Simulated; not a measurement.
# CH8AlNSi: a spread of methods and bases

Aim: run CH8AlNSi under a spread of inputs, and see what each costs and gives.

The runs use an electronic-structure code, Gaussian basis; the settings change from run to run.

### 1 The relaxed structure

The structure was relaxed beforehand with PBE0-D4 in a triple-zeta def2 set.

SMILES `[CH3][Al]([NH2])[SiH3]`, 12 atoms, charge 0, spin multiplicity 1.

Atoms are counted from 1 here; the program's logs count them from 0.

Bond lengths: C1–Al2 1.952 Å, C1–H5 1.095 Å, C1–H6 1.093 Å, C1–H7 1.095 Å, Al2–N3 1.771 Å, Al2–Si4 2.455 Å, N3–H8 1.007 Å, N3–H9 1.008 Å, Si4–H10 1.493 Å, Si4–H11 1.493 Å, Si4–H12 1.493 Å. Angles: Al2–C1–H5 111.1°, Al2–C1–H6 112.4°, Al2–C1–H7 111.1°, H5–C1–H6 107.8°, H5–C1–H7 106.5°, H6–C1–H7 107.8°, C1–Al2–N3 119.6°, C1–Al2–Si4 124.3°, N3–Al2–Si4 116.1°, Al2–N3–H8 124.5°, Al2–N3–H9 125.4°, H8–N3–H9 110.1°, Al2–Si4–H10 111.9°, Al2–Si4–H11 112.0°, Al2–Si4–H12 112.6°, H10–Si4–H11 106.2°, H10–Si4–H12 106.8°, H11–Si4–H12 106.8°.

### 2 r2SCAN/def2-TZVPP

Set apart from the defaults: density fitting with cc-pVTZ-jkfit.

The input, in.yaml:

```yaml
crystal:
  periodic: [false, false, false]
  atoms:
    - {symbol: C, position_ang: [-1.006882, 1.755473, 0.106565]}
    - {symbol: Al, position_ang: [-0.047350, 0.069835, 0.322865]}
    - {symbol: N, position_ang: [0.261268, -0.559169, 1.949526]}
    - {symbol: Si, position_ang: [0.794457, -1.292373, -1.538632]}
    - {symbol: H, position_ang: [-1.924466, 1.614577, -0.473628]}
    - {symbol: H, position_ang: [-1.283716, 2.202514, 1.065114]}
    - {symbol: H, position_ang: [-0.402064, 2.485781, -0.440422]}
    - {symbol: H, position_ang: [0.746844, -1.419511, 2.146193]}
    - {symbol: H, position_ang: [-0.017090, -0.114095, 2.809784]}
    - {symbol: H, position_ang: [1.783939, -0.547006, -2.372379]}
    - {symbol: H, position_ang: [-0.299520, -1.711577, -2.464465]}
    - {symbol: H, position_ang: [1.471481, -2.539651, -1.076522]}
basis:
  gaussian: {orbitals: def2-TZVPP, fitting: {mean_field: cc-pVTZ-jkfit}}
hamiltonian: {xc: {name: r2SCAN}}
```

Launch:

```console
$ dft run in.yaml --threads 4 --pin off --events-out ev --progress --plain --max-ram 10444MiB
```

What it wrote:

```text
Functional definition: r2SCAN
  name "r2SCAN"
  cite "Furness, Kaplan, Ning, Perdew & Sun, J. Phys. Chem. Lett. 11, 8208 (2020) doi:10.1021/acs.jpclett.0c02405"
  cite "Furness, Kaplan, Ning, Perdew & Sun, J. Phys. Chem. Lett. 11, 9248 (2020) doi:10.1021/acs.jpclett.0c03077"
  parent r2scan
  parameter k0 = 0.174
  parameter k1 = 0.065
  parameter a1 = 4.9479
  exchange = r2scan_x(k0 = k0, k1 = k1, a1 = a1)
  correlation = r2scan_c
640 factors; integrals over basis functions are off by at most 9.9e-1 eV
mean field evaluation 1: about -17115.2504 eV, gradient 8.9e1 eV
mean field evaluation 2: about -17070.8077 eV, gradient 1.4e2 eV
mean field evaluation 4: about -17131.2846 eV, gradient 1.4e1 eV
mean field evaluation 8: about -17131.7326 eV, gradient 1.8e-1 eV
mean field evaluation 16: about -17131.7327 eV, gradient 3.9e-5 eV
mean field -17131.73269912 eV, -629.5795643870 hartree, gradient 3.9e-5 eV, S^2 0.000000; 0 other end points of the search recorded, 0 dependent functions left out
reference -17131.73271448 eV, -629.5795649518 hartree; 24, 24 occupied and 234, 234 virtual orbitals, 640 factors
Total energy: -17131.73271448 eV, -629.5795649518 hartree
```

It took 3.3 s on 4 threads of Arm Neoverse V1, shared host.

### 3 PBE0-DH/aug-pcseg-2

Options: high accuracy.

Changes to in.yaml since step 2:

```diff
@@ -16,3 +16,4 @@
 basis:
-  gaussian: {orbitals: def2-TZVPP, fitting: {mean_field: cc-pVTZ-jkfit}}
-hamiltonian: {xc: {name: r2SCAN}}
+  gaussian: {orbitals: aug-pcseg-2}
+hamiltonian: {xc: {name: PBE0-DH}}
+accuracy: high
```

Same command.

What it wrote:

```text
Functional definition: PBE0-DH
  name "PBE0-DH"
  cite "Brémond & Adamo, J. Chem. Phys. 135, 024106 (2011) doi:10.1063/1.3604569"
  cite "Perdew, Burke & Ernzerhof, Phys. Rev. Lett. 77, 3865 (1996) doi:10.1103/PhysRevLett.77.3865"
  parameter a = 1/2
  parameter c = 1/8
  exchange = (1 - a)*pbe_x + a*exact_x
  correlation = (1 - c)*pbe_c + c*(mp2_os + mp2_ss)
5772 factors; integrals over basis functions are off by at most 3.8e-9 eV
mean field evaluation 1: about -17111.8922 eV, gradient 6.9e1 eV
mean field evaluation 2: about -17111.9563 eV, gradient 6.9e1 eV
mean field evaluation 4: about -17121.4314 eV, gradient 9.3e0 eV
mean field evaluation 8: about -17121.6297 eV, gradient 3.7e-1 eV
mean field evaluation 16: about -17121.6301 eV, gradient 5.4e-5 eV
mean field -17121.63014561 eV, -629.2083023934 hartree, gradient 5.6e-8 eV, S^2 0.000000; 0 other end points of the search recorded, 0 dependent functions left out
12 core orbitals not correlated: weight in the atoms' cores, before any rotation towards them, 1.000 or more for the frozen orbitals, at most 0.000 for the correlated occupied ones
reference -17121.63015055 eV, -629.2083025751 hartree; 12, 12 occupied and 352, 352 virtual orbitals, 5772 factors
second order -20.24045040 eV of doubles, -0.00000000 eV of singles
Total energy: -17124.16020685 eV, -629.3012804292 hartree
```

Wall time 58 s (4 threads of Arm Neoverse V1, shared host); peak memory 4.9 GiB.

### 4 SVWN5/def2-SVPD

Set apart from the defaults: unrestricted orbitals, the search for lower states set to full.

Changes to in.yaml since step 3:

```diff
@@ -16,4 +16,5 @@
 basis:
-  gaussian: {orbitals: aug-pcseg-2}
-hamiltonian: {xc: {name: PBE0-DH}}
-accuracy: high
+  gaussian: {orbitals: def2-SVPD}
+magnetization: {spin_polarized: true, initial_magnetization: 0}
+hamiltonian: {xc: {name: SVWN5}}
+scf: {lower_state_search: full}
```

The command is unchanged.

What it wrote:

```text
Functional definition: SVWN5
  name "SVWN5"
  cite "Dirac, Proc. Camb. Phil. Soc. 26, 376 (1930) doi:10.1017/S0305004100016108"
  cite "Slater, Phys. Rev. 81, 385 (1951) doi:10.1103/PhysRev.81.385"
  cite "Vosko, Wilk & Nusair, Can. J. Phys. 58, 1200 (1980) doi:10.1139/p80-159"
  exchange = slater_x
  correlation = vwn5_c
1313 factors; their error is unknown
mean field evaluation 1: about -17025.5577 eV, gradient 6.2e1 eV
mean field evaluation 2: about -16964.7341 eV, gradient 1.1e2 eV
mean field evaluation 4: about -17042.2920 eV, gradient 1.3e1 eV
mean field evaluation 8: about -17043.1249 eV, gradient 1.4e-1 eV
mean field evaluation 16: about -17043.0654 eV, gradient 1.9e-4 eV
mean field evaluation 32: about -16991.5897 eV, gradient 3.7e1 eV
mean field -17043.06544303 eV, -626.3211028268 hartree, gradient 1.5e-5 eV, S^2 0.000000; 0 other end points of the search recorded, 0 dependent functions left out
reference -17043.06549981 eV, -626.3211049133 hartree; 24, 24 occupied and 128, 128 virtual orbitals, 1313 factors
Total energy: -17043.06549981 eV, -626.3211049133 hartree
```

Wall time 1.8 s (4 threads of Arm Neoverse V1, shared host).

⟨S²⟩ 0.000.

### 5 revPBE/cc-pVDZ

This run has charge +1, multiplicity 2, atoms shaken by 0.03 Å, density fitting with cc-pVTZ-jkfit.

The input, in.yaml:

```yaml
crystal:
  periodic: [false, false, false]
  atoms:
    - {symbol: C, position_ang: [-1.044402, 1.753721, 0.147033]}
    - {symbol: Al, position_ang: [-0.054442, 0.057321, 0.308215]}
    - {symbol: N, position_ang: [0.223311, -0.586829, 1.947254]}
    - {symbol: Si, position_ang: [0.795883, -1.290562, -1.562098]}
    - {symbol: H, position_ang: [-1.919427, 1.585459, -0.509997]}
    - {symbol: H, position_ang: [-1.287493, 2.188789, 1.039362]}
    - {symbol: H, position_ang: [-0.423463, 2.484906, -0.491113]}
    - {symbol: H, position_ang: [0.748765, -1.418173, 2.205666]}
    - {symbol: H, position_ang: [-0.002802, -0.101567, 2.788279]}
    - {symbol: H, position_ang: [1.827080, -0.533895, -2.390060]}
    - {symbol: H, position_ang: [-0.323834, -1.723128, -2.518954]}
    - {symbol: H, position_ang: [1.439982, -2.560163, -1.145028]}
basis:
  gaussian: {orbitals: cc-pVDZ, fitting: {mean_field: cc-pVTZ-jkfit}}
total_charge: 1
magnetization: {spin_polarized: true, initial_magnetization: 1}
hamiltonian: {xc: {name: revPBE}}
output: {forces: true}
```

Launched as before.

What it wrote:

```text
Functional definition: revPBE
  name "revPBE"
  cite "Zhang & Yang, Phys. Rev. Lett. 80, 890 (1998) doi:10.1103/PhysRevLett.80.890"
  cite "Perdew, Burke & Ernzerhof, Phys. Rev. Lett. 77, 3865 (1996) doi:10.1103/PhysRevLett.77.3865"
  parameter kappa = 1.245
  parameter beta = 0.06672455060314922
  exchange = pbe_x(kappa = kappa, mu = beta*pi^2/3)
  correlation = pbe_c(beta = beta)
640 factors; integrals over basis functions are off by at most 4.4e-2 eV
mean field evaluation 1: about -17094.2844 eV, gradient 7.4e1 eV
mean field evaluation 2: about -16965.9715 eV, gradient 1.3e2 eV
mean field evaluation 4: about -17110.3441 eV, gradient 3.8e1 eV
mean field evaluation 8: about -17119.2452 eV, gradient 1.0e1 eV
mean field evaluation 16: about -17120.0793 eV, gradient 1.6e-2 eV
mean field evaluation 32: about -17120.0366 eV, gradient 4.1e-5 eV
mean field -17120.07942537 eV, -629.1513144758 hartree, gradient 1.7e-5 eV, S^2 0.754668; 4 other end points of the search recorded, 0 dependent functions left out
the calculation of the forces begins
reference -17120.07948114 eV, -629.1513165252 hartree; 24, 23 occupied and 80, 81 virtual orbitals, 640 factors
Total energy: -17120.07948114 eV, -629.1513165252 hartree
Atom 0 at    -1.044402     1.753721     0.147033 Å, force     1.021385    -0.143604    -4.654261 eV/Å
Atom 1 at    -0.054442     0.057321     0.308215 Å, force    -0.348339     0.733155    -0.237649 eV/Å
Atom 2 at     0.223311    -0.586829     1.947254 Å, force     0.380474    -0.978949    -0.161742 eV/Å
Atom 3 at     0.795883    -1.290562    -1.562098 Å, force     0.552994    -0.543317    -2.042213 eV/Å
Atom 4 at    -1.919427     1.585459    -0.509997 Å, force    -0.321030    -0.131939     0.215730 eV/Å
Atom 5 at    -1.287493     2.188789     1.039362 Å, force    -0.839380     1.191864     3.269244 eV/Å
Atom 6 at    -0.423463     2.484906    -0.491113 Å, force    -0.212890    -0.807801     0.749429 eV/Å
Atom 7 at     0.748765    -1.418173     2.205666 Å, force     0.020602    -0.688424     0.082886 eV/Å
Atom 8 at    -0.002802    -0.101567     2.788279 Å, force    -0.081156     1.025144     1.304869 eV/Å
Atom 9 at     1.827080    -0.533895    -2.390060 Å, force    -0.218896     0.207259     0.337503 eV/Å
Atom 10 at    -0.323834    -1.723128    -2.518954 Å, force    -0.114927     0.417551     0.464883 eV/Å
Atom 11 at     1.439982    -2.560163    -1.145028 Å, force     0.161164    -0.280940     0.671322 eV/Å
Dipole moment:    -0.035756     0.074456     0.416551 e Å
```

Run time: 4.1 s. Hardware: 4 threads of Arm Neoverse V1, shared host.

Largest force 4.767 eV/Å, ⟨S²⟩ 0.755.

### 6 revPBE0/6-31++G**

This run has the search for lower states set to light.

The input, in.yaml:

```yaml
crystal:
  periodic: [false, false, false]
  atoms:
    - {symbol: C, position_ang: [-1.006882, 1.755473, 0.106565]}
    - {symbol: Al, position_ang: [-0.047350, 0.069835, 0.322865]}
    - {symbol: N, position_ang: [0.261268, -0.559169, 1.949526]}
    - {symbol: Si, position_ang: [0.794457, -1.292373, -1.538632]}
    - {symbol: H, position_ang: [-1.924466, 1.614577, -0.473628]}
    - {symbol: H, position_ang: [-1.283716, 2.202514, 1.065114]}
    - {symbol: H, position_ang: [-0.402064, 2.485781, -0.440422]}
    - {symbol: H, position_ang: [0.746844, -1.419511, 2.146193]}
    - {symbol: H, position_ang: [-0.017090, -0.114095, 2.809784]}
    - {symbol: H, position_ang: [1.783939, -0.547006, -2.372379]}
    - {symbol: H, position_ang: [-0.299520, -1.711577, -2.464465]}
    - {symbol: H, position_ang: [1.471481, -2.539651, -1.076522]}
basis:
  gaussian: {orbitals: "6-31++G**"}
hamiltonian: {xc: {name: revPBE0}}
scf: {lower_state_search: light}
```

The command is unchanged.

What it wrote:

```text
Functional definition: revPBE0
  name "revPBE0"
  cite "Zhang & Yang, Phys. Rev. Lett. 80, 890 (1998) doi:10.1103/PhysRevLett.80.890"
  cite "Adamo & Barone, J. Chem. Phys. 110, 6158 (1999) doi:10.1063/1.478522"
  cite "Perdew, Burke & Ernzerhof, Phys. Rev. Lett. 77, 3865 (1996) doi:10.1103/PhysRevLett.77.3865"
  parameter a = 0.25
  parameter kappa = 1.245
  parameter beta = 0.06672455060314922
  exchange = (1 - a)*pbe_x(kappa = kappa, mu = beta*pi^2/3) + a*exact_x
  correlation = pbe_c(beta = beta)
1404 factors; their error is unknown
mean field evaluation 1: about -17114.8647 eV, gradient 8.0e1 eV
mean field evaluation 2: about -17094.5131 eV, gradient 1.1e2 eV
mean field evaluation 4: about -17128.5183 eV, gradient 8.0e0 eV
mean field evaluation 8: about -17128.6719 eV, gradient 2.9e-2 eV
mean field evaluation 16: about -17128.7522 eV, gradient 5.0e-5 eV
mean field -17128.75223390 eV, -629.4700343106 hartree, gradient 5.0e-5 eV, S^2 0.000000; 0 other end points of the search recorded, 0 dependent functions left out
reference -17128.75232541 eV, -629.4700376736 hartree; 24, 24 occupied and 108, 108 virtual orbitals, 1404 factors
Total energy: -17128.75232541 eV, -629.4700376736 hartree
```

It took 1.4 s on 4 threads of Arm Neoverse V1, shared host.

### 7 B3LYP5/cc-pVTZ-DK

Set apart from the defaults: charge -1, multiplicity 2, coordinates scaled by 0.96, relativity set to none.

The input, in.yaml:

```yaml
crystal:
  periodic: [false, false, false]
  atoms:
    - {symbol: C, position_ang: [-0.966607, 1.685254, 0.102302]}
    - {symbol: Al, position_ang: [-0.045456, 0.067042, 0.309950]}
    - {symbol: N, position_ang: [0.250817, -0.536802, 1.871545]}
    - {symbol: Si, position_ang: [0.762678, -1.240678, -1.477086]}
    - {symbol: H, position_ang: [-1.847488, 1.549994, -0.454683]}
    - {symbol: H, position_ang: [-1.232368, 2.114414, 1.022509]}
    - {symbol: H, position_ang: [-0.385982, 2.386349, -0.422806]}
    - {symbol: H, position_ang: [0.716970, -1.362731, 2.060346]}
    - {symbol: H, position_ang: [-0.016407, -0.109531, 2.697393]}
    - {symbol: H, position_ang: [1.712582, -0.525126, -2.277484]}
    - {symbol: H, position_ang: [-0.287539, -1.643114, -2.365886]}
    - {symbol: H, position_ang: [1.412622, -2.438065, -1.033461]}
basis:
  gaussian: {orbitals: cc-pVTZ-DK}
total_charge: -1
magnetization: {spin_polarized: true, initial_magnetization: 1}
hamiltonian: {xc: {name: B3LYP5}, pseudopotentials: {relativity: none}}
output: {forces: true}
```

Same command.

What it wrote:

```text
Functional definition: B3LYP5
  name "B3LYP5"
  cite "Stephens, Devlin, Chabalowski & Frisch, J. Phys. Chem. 98, 11623 (1994) doi:10.1021/j100096a001"
  cite "Becke, Phys. Rev. A 38, 3098 (1988) doi:10.1103/PhysRevA.38.3098"
  cite "Lee, Yang & Parr, Phys. Rev. B 37, 785 (1988) doi:10.1103/PhysRevB.37.785"
  cite "Vosko, Wilk & Nusair, Can. J. Phys. 58, 1200 (1980) doi:10.1139/p80-159"
  parameter a0 = 0.2
  parameter ax = 0.72
  parameter ac = 0.81
  exchange = (1 - a0 - ax)*slater_x + ax*b88_x + a0*exact_x
  correlation = (1 - ac)*vwn5_c + ac*lyp_c
1392 factors; their error is unknown
mean field evaluation 1: about -17114.2310 eV, gradient 4.8e1 eV
mean field evaluation 2: about -17104.4073 eV, gradient 6.4e1 eV
mean field evaluation 4: about -17123.6321 eV, gradient 3.4e0 eV
mean field evaluation 8: about -17123.6876 eV, gradient 4.0e-2 eV
mean field evaluation 16: about -17123.7425 eV, gradient 5.4e-5 eV
mean field -17123.74245073 eV, -629.2859281747 hartree, gradient 4.3e-5 eV, S^2 0.753850; 3 other end points of the search recorded, 0 dependent functions left out
the calculation of the forces begins
reference -17123.74276260 eV, -629.2859396359 hartree; 25, 24 occupied and 215, 216 virtual orbitals, 1392 factors
WARN: the results are in doubt because the basis set is contracted for relativity, which is off
Total energy: -17123.74276260 eV, -629.2859396359 hartree
Atom 0 at    -0.966607     1.685254     0.102302 Å, force    -0.267631     0.467700    -0.224793 eV/Å
Atom 1 at    -0.045456     0.067042     0.309950 Å, force     0.477713    -0.717526    -2.534729 eV/Å
Atom 2 at     0.250817    -0.536802     1.871545 Å, force     0.093850    -0.256314     1.536020 eV/Å
Atom 3 at     0.762678    -1.240678    -1.477086 Å, force    -0.661372     1.071556     1.351047 eV/Å
Atom 4 at    -1.847488     1.549994    -0.454683 Å, force    -1.381463    -0.134469    -0.750713 eV/Å
Atom 5 at    -1.232368     2.114414     1.022509 Å, force    -0.460746     0.751533     1.474958 eV/Å
Atom 6 at    -0.385982     2.386349    -0.422806 Å, force     0.840954     1.135830    -0.701777 eV/Å
Atom 7 at     0.716970    -1.362731     2.060346 Å, force     0.983301    -1.745402     0.408642 eV/Å
Atom 8 at    -0.016407    -0.109531     2.697393 Å, force    -0.547101     0.870460     1.829182 eV/Å
Atom 9 at     1.712582    -0.525126    -2.277484 Å, force     0.989953     0.349973    -1.305076 eV/Å
Atom 10 at    -0.287539    -1.643114    -2.365886 Å, force    -0.732422    -0.592370    -1.369990 eV/Å
Atom 11 at     1.412622    -2.438065    -1.033461 Å, force     0.664965    -1.200972     0.287229 eV/Å
Dipole moment:    -0.114075     0.178697     0.452492 e Å
In doubt: the basis set is contracted for relativity, which is off
```

Run time: 9.5 s. Hardware: 4 threads of Arm Neoverse V1, shared host; peak memory 0.79 GiB.

Largest force 2.677 eV/Å, ⟨S²⟩ 0.754. The log holds a warning on this run.

### 8 PBE-QIDH/def2-TZVPD

This run has the search for lower states set to light.

The input, in.yaml:

```yaml
crystal:
  periodic: [false, false, false]
  atoms:
    - {symbol: C, position_ang: [-1.006882, 1.755473, 0.106565]}
    - {symbol: Al, position_ang: [-0.047350, 0.069835, 0.322865]}
    - {symbol: N, position_ang: [0.261268, -0.559169, 1.949526]}
    - {symbol: Si, position_ang: [0.794457, -1.292373, -1.538632]}
    - {symbol: H, position_ang: [-1.924466, 1.614577, -0.473628]}
    - {symbol: H, position_ang: [-1.283716, 2.202514, 1.065114]}
    - {symbol: H, position_ang: [-0.402064, 2.485781, -0.440422]}
    - {symbol: H, position_ang: [0.746844, -1.419511, 2.146193]}
    - {symbol: H, position_ang: [-0.017090, -0.114095, 2.809784]}
    - {symbol: H, position_ang: [1.783939, -0.547006, -2.372379]}
    - {symbol: H, position_ang: [-0.299520, -1.711577, -2.464465]}
    - {symbol: H, position_ang: [1.471481, -2.539651, -1.076522]}
basis:
  gaussian: {orbitals: def2-TZVPD}
hamiltonian: {xc: {name: PBE-QIDH}}
scf: {lower_state_search: light}
output: {forces: true}
```

The command is unchanged.

What it wrote:

```text
Functional definition: PBE-QIDH
  name "PBE-QIDH"
  cite "Brémond, Sancho-García, Pérez-Jiménez & Adamo, J. Chem. Phys. 141, 031101 (2014) doi:10.1063/1.4890314"
  cite "Perdew, Burke & Ernzerhof, Phys. Rev. Lett. 77, 3865 (1996) doi:10.1103/PhysRevLett.77.3865"
  parameter a = 3^(-1/3)
  parameter c = 1/3
  exchange = (1 - a)*pbe_x + a*exact_x
  correlation = (1 - c)*pbe_c + c*(mp2_os + mp2_ss)
1608 factors; integrals over basis functions are off by at most 1.2e-3 eV
mean field evaluation 1: about -17107.4865 eV, gradient 5.5e1 eV
mean field evaluation 2: about -17107.5144 eV, gradient 5.5e1 eV
mean field evaluation 4: about -17113.7411 eV, gradient 4.6e0 eV
mean field evaluation 8: about -17113.7984 eV, gradient 1.9e-1 eV
mean field evaluation 16: about -17113.7986 eV, gradient 4.0e-5 eV
mean field -17113.79861018 eV, -628.9204987749 hartree, gradient 8.3e-6 eV, S^2 0.000000; 0 other end points of the search recorded, 0 dependent functions left out
12 core orbitals not correlated: weight in the atoms' cores, before any rotation towards them, 1.000 or more for the frozen orbitals, at most 0.000 for the correlated occupied ones
reference -17113.79862838 eV, -628.9204994437 hartree; 12, 12 occupied and 208, 208 virtual orbitals, 1608 factors
second order -18.02992181 eV of doubles, -0.00000000 eV of singles
the calculation of the forces begins
Total energy: -17119.80860232 eV, -629.1413619121 hartree
Atom 0 at    -1.006882     1.755473     0.106565 Å, force    -0.033154     0.060567    -0.008343 eV/Å
Atom 1 at    -0.047350     0.069835     0.322865 Å, force    -0.009852     0.013068     0.057747 eV/Å
Atom 2 at     0.261268    -0.559169     1.949526 Å, force     0.005187    -0.007163     0.046313 eV/Å
Atom 3 at     0.794457    -1.292373    -1.538632 Å, force     0.055961    -0.091564    -0.140575 eV/Å
Atom 4 at    -1.924466     1.614577    -0.473628 Å, force     0.101593     0.019893     0.068510 eV/Å
Atom 5 at    -1.283716     2.202514     1.065114 Å, force     0.028983    -0.046940    -0.115949 eV/Å
Atom 6 at    -0.402064     2.485781    -0.440422 Å, force    -0.071120    -0.078072     0.064441 eV/Å
Atom 7 at     0.746844    -1.419511     2.146193 Å, force    -0.066343     0.116762    -0.002205 eV/Å
Atom 8 at    -0.017090    -0.114095     2.809784 Å, force     0.045881    -0.079164    -0.103852 eV/Å
Atom 9 at     1.783939    -0.547006    -2.372379 Å, force    -0.085657    -0.058988     0.078499 eV/Å
Atom 10 at    -0.299520    -1.711577    -2.464465 Å, force     0.089944     0.038817     0.086567 eV/Å
Atom 11 at     1.471481    -2.539651    -1.076522 Å, force    -0.061422     0.112784    -0.031155 eV/Å
Dipole moment:    -0.069553     0.105396     0.294787 e Å
```

Run time: 14 s. Hardware: 4 threads of Arm Neoverse V1, shared host; peak memory 0.8 GiB.

Largest force 0.177 eV/Å, dipole 1.54 D.

[end of part 1 of 2]
